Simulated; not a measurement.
# RuRh: the effect of functional

RuRh:

```
CELL_PARAMETERS angstrom
2.65411 0.00000 0.00000
-1.32705 2.29852 0.00000
0.00000 0.00000 4.21062
ATOMIC_POSITIONS crystal
Rh 0.66667 0.33333 0.00000
Ru 0.00000 0.00000 0.50000
```

The cell comes from a database or a generator and needn't be the stable form of this composition.

The cell isn't the ideal one: volume scaled by 0.94.

Alike in all runs:

- Program: an electronic-structure code
- Task: single point
- Potentials or basis: all-electron LAPW, scalar-relativistic
- Cutoff: 294 eV (chosen from the basis error)
- Basis error allowed: 0.001 eV/atom
- k mesh: 11 × 11 × 6
- Occupations: fermi-dirac, width 0.05 eV
- Spin: no spin polarisation

| functional | pressure (GPa) |
| --- | --- |
| LDA | ? |
| PBEsol | 15.3 |
| r2SCAN | 20.4 |

What does the run with functional LDA give?

Pressure 8.7 GPa.

Time and hardware: 3 timed runs behind this (inputs of 2 atoms) took 53 to 58 s of wall time each, on one thread of Intel Xeon at 2.7 GHz. The hosts were shared with other jobs. The program was a development build.
